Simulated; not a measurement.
# CsMgBiO3: a relaxation

The task: find the equilibrium cell of CsMgBiO3.

Computed with an electronic-structure code (DFT LDA, scalar-relativistic, plane waves, PAW, unless a step's input says otherwise).

## 1. Starting point

It takes space group R3m (No. 160, trigonal). The conventional cell has a = 6.461 Å, b = 6.461 Å, c = 11.391 Å, α = 90.00°, β = 90.00°, γ = 120.00°. Around Cs (site symmetry 3m) lie 9 O at 3.33 to 3.50 Å and 3 Bi at 3.74 Å and 3 Mg at 3.78 Å. Around Mg (site symmetry 3m) lie 3 O at 1.91 Å. Bi (site symmetry 3m) is surrounded by 3 O at 2.10 Å. O (site symmetry m) has 1 Mg at 1.91 Å and 1 Bi at 2.10 Å as nearest neighbours.

As a file:

```
Cs Mg Bi O
1.0
     3.23052    1.86514    3.79701
    -3.23052    1.86514    3.79701
     0.00000   -3.73028    3.79701
Cs Mg Bi O
1 1 1 3
Cartesian
  0.0000 0.0000 10.4488
  0.0000 0.0000 3.4423
  0.0000 0.0000 6.4393
  -1.5857 0.9155 7.4612
  0.0000 -1.8310 7.4612
  1.5857 0.9155 7.4612
```

The structure comes from the Materials Project (structure only).

## 2. Probe: one point at the start

File input.yaml:

```yaml
crystal:
  lattice:
    - [3.2305168867, 1.8651397941, 3.7970092083]
    - [-3.2305168867, 1.8651397941, 3.7970092083]
    - [0.0, -3.7302795883, 3.7970092083]
  atoms:
    - { symbol: Cs, position: [0.91728165, 0.91728165, 0.91728165] }
    - { symbol: Mg, position: [0.30219174, 0.30219174, 0.30219174] }
    - { symbol: Bi, position: [0.56529855, 0.56529855, 0.56529855] }
    - { symbol: O, position: [0.49139226, 0.98223802, 0.49139226] }
    - { symbol: O, position: [0.49139226, 0.49139226, 0.98223802] }
    - { symbol: O, position: [0.98223802, 0.49139226, 0.49139226] }
basis:
  ecutwfc: 420
kpoints:
  mp_grid: { grid: [6, 6, 6] }
hamiltonian:
  xc: lda
scf:
  occupations: { method: gaussian, width: 0.1 }
output:
  forces: true
  stress: true
  eigenvalues: true
```

Command:

```bash
> dft run input.yaml --threads 1 --pin off --max-ram 2560MiB --backend cpu --events-out ev --progress --plain --runs-dir out
```

Log, shortened:

```text
Warning: RAYON_NUM_THREADS=1 ignored (pool sized by the plan → 1); use --threads N
[...]
Pseudopotentials: kind: paw
Pseudopotential: Cs, paw, valence charge 9, recommended cutoff 420 eV (normal), Cs.paw
Pseudopotential: Mg, paw, valence charge 10, recommended cutoff 420 eV (normal), Mg.paw
Pseudopotential: Bi, paw, valence charge 15, recommended cutoff 420 eV (normal), Bi.paw
Pseudopotential: O, paw, valence charge 6, recommended cutoff 420 eV (normal), O.paw
Functional definition: SPW92
[...]
Crystal: 6 atoms, lattice volume = 137.270 Å³
Basis set: ecut = 420 eV, 2659 PW (Γ)
Bands: 32, of which v1, the nominal top of the filled ones, is band 26 counted from 1 (25 counted from 0)
Symmetry: 6 space group operations
[...]
SCF converged after 7 iterations
Free energy (F): -21159.902679 eV
[...]
E sigma→0 (E₀):  -21159.902679 eV
Fermi energy:    5.943307 eV
[...]
--- Forces (eV/Å), atoms counted from 1 ---
  atom   1  Cs     0.00000000     0.00000000    -0.10779623
  atom   2  Mg    -0.00000000    -0.00000000     0.17764079
  atom   3  Bi    -0.00000000    -0.00000000     0.87576814
  atom   4  O      0.21558702    -0.12446923    -0.31516109
  atom   5  O      0.00000000     0.24893845    -0.31516109
  atom   6  O     -0.21558702    -0.12446923    -0.31516109
[...]
--- Stress (GPa, compression-positive) ---
       -5.193221      -0.000000       0.000000
       -0.000000      -5.193221      -0.000000
        0.000000      -0.000000      -2.276846
  P = ⅓ Tr σ = -4.2211 GPa (-42.211 kbar)
--- Band table (eV; the first three rows and the last of 32) ---
[...]
```

Wall time 4.5 s (1 thread of AMD EPYC 9R45 (Zen 5), shared host); peak memory 0.44 GiB.

From the probe: pressure -4.2 GPa, largest force 0.88 eV/Å, gap on this mesh 2.48 eV. 

(Part 1 of 3 ends here.)
